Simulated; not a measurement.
# MgZn3 (Pmm2): test of the smearing width

How much does the smearing width move the energy of MgZn3 (Pmm2)? Wanted for MgZn3 (Pmm2): a test of the smearing width.

All numbers are computed with an electronic-structure code, driven from Python. Level of theory: DFT PBEsol, plane waves, PAW.

## Step 1: The structure

The structure is orthorhombic, space group Pmm2 (No. 25). The conventional cell has a = 2.902 Å, b = 4.676 Å, c = 4.882 Å, α = 90.00°, β = 90.00°, γ = 90.00°. Mg (site symmetry mm2) has 10 Zn at 2.82 to 2.87 Å and 2 Mg at 2.90 Å in its first shell of neighbours. Around Zn (site symmetry mm2) lie 10 Zn at 2.81 to 2.90 Å and 2 Mg at 2.86 Å. Around Zn (site symmetry mm2) lie 8 Zn at 2.81 to 2.90 Å and 4 Mg at 2.87 Å. Zn (site symmetry mm2) is surrounded by 4 Mg at 2.82 to 2.86 Å and 8 Zn at 2.83 to 2.90 Å.

The script reads mgzn3.vasp:

```text
MgZn3
1.0
   2.90159600    0.00000000    0.00000000
   0.00000000    4.67577500    0.00000000
   0.00000000    0.00000000    4.88236200
Mg Zn
1 3
Direct
   0.00000000    0.50000000    0.33532500
   0.00000000    0.00000000    0.99674600
   0.50000000    0.00000000    0.50360700
   0.50000000    0.50000000    0.83098800
```

## Step 2: The code

Input file run_smear.py:

```python
# -*- coding: utf-8 -*-
import dft as az
from ase.io import read
import matplotlib.pyplot as plt

SETTINGS = {
    "k_spacing": 0.29,
}

atoms = read("mgzn3.vasp", format="vasp")
cell = az.Crystal.from_ase(atoms)

calc = (
    cell.calculation()
    .functional(az.Functional.PBESOL)
    .basis(38 * az.Ry)
    .kpoints(spacing=SETTINGS["k_spacing"])
)

rows = []
for value in [0.5, 0.3, 0.2, 0.1]:
    summary = calc.occupations("cold", width=value).run().report
    rows.append((value, summary["free_energy_ev"] / len(summary["lattice"]["sites"]), summary["n_iterations"], summary["n_kpoints"]))

print("  width (eV)   F/atom (eV)    iterations      k-points")
for row in rows:
    print(f"{str(row[0]):>12s}  {row[1]:12.5f}  {row[2]:12d}  {row[3]:12d}")

for row in rows[:-1]:
    shift = 1000 * (row[1] - rows[-1][1])
    print(f"{row[0]}: {shift:+.2f} meV/atom" + ("  (within 5 meV)" if abs(shift) < 5 else ""))
plt.figure(figsize=(4.5, 3))
plt.plot([str(row[0]) for row in rows], [1000 * (row[1] - rows[-1][1]) for row in rows], "o-")
plt.xlabel("width (eV)")
plt.ylabel("F - F(last) (meV/atom)")
plt.tight_layout()
plt.savefig("smear.png", dpi=100)
```

## Step 3: The input behind the calls

The engine receives this input (first run):

```yaml
crystal:
  lattice:
    - [2.901596, 0.0, 0.0]
    - [0.0, 4.675775, 0.0]
    - [0.0, 0.0, 4.882362]
  atoms:
    - { symbol: Mg, position: [0.0, 0.5, 0.335325] }
    - { symbol: Zn, position: [0.0, 0.0, 0.9967459999999999] }
    - { symbol: Zn, position: [0.5, 0.0, 0.503607] }
    - { symbol: Zn, position: [0.5, 0.5, 0.8309880000000001] }
basis:
  ecutwfc: 517.016338673772
kpoints:
  mp_grid:
    kspacing: 0.29
hamiltonian:
  xc: pbesol
scf:
  occupations:
    method: cold
    width: 0.5
```

## Step 4: The run

Run with:

```console
$ python run_smear.py
```

Log:

```text
  width (eV)   F/atom (eV)    iterations      k-points
         0.5   -2938.68519             9            45
         0.3   -2938.68428             9            45
         0.2   -2938.68362             9            45
         0.1   -2938.68311             9            45
0.5: -2.08 meV/atom  (within 5 meV)
0.3: -1.16 meV/atom  (within 5 meV)
0.2: -0.50 meV/atom  (within 5 meV)
```

It took 39 s on 1 thread of Arm Neoverse V2, shared host; peak memory 0.49 GiB.

## Step 5: Inputs of later runs

The engine's inputs for the other runs:

Run 2, against run 1:

```diff
@@ -21 +21 @@
-    width: 0.5
+    width: 0.3
```

Run 3, against run 1:

```diff
@@ -21 +21 @@
-    width: 0.5
+    width: 0.2
```

Run 4, against run 1:

```diff
@@ -21 +21 @@
-    width: 0.5
+    width: 0.1
```

## Step 6: The runs side by side

One row for each of the 4 runs:

| run | width (eV) | energy from run 4 (meV/atom) | the same at zero width (meV/atom) | SCF cycles | CPU time (s) |
| --- | --- | --- | --- | --- | --- |
| 1 | 0.5 | -2.08 | -1.73 | 9 | 9.6 |
| 2 | 0.3 | -1.16 | -0.61 | 9 | 9.5 |
| 3 | 0.2 | -0.50 | -0.08 | 9 | 9.1 |
| 4 | 0.1 | 0.00 | 0.00 | 9 | 9.5 |

Energies are free energies F = E - TS of the smeared occupations. 

## Step 7: Summary of results

| quantity | value |
| --- | --- |
| runs compared | 4 |
| last run but one, from the last | -0.50 meV/atom |
| within 5 meV/atom of the last run from | 0.5 |

**Reading.** Going from 0.1 to 0.5 eV changes F by -2.1 meV an atom. This scheme is built to cancel the term in the square of the width, so the shifts stay small and are partly the mesh's error. What to keep in mind:
- The mesh is modest for a metal, so energies can be off by several to tens of meV an atom and pressures by half a GPa or more; differences at equal mesh fare better.
- The narrowest width needs the finest mesh, so the last row is no converged reference.
- The structure comes from a database of computed cells and needn't be a stable or known phase.
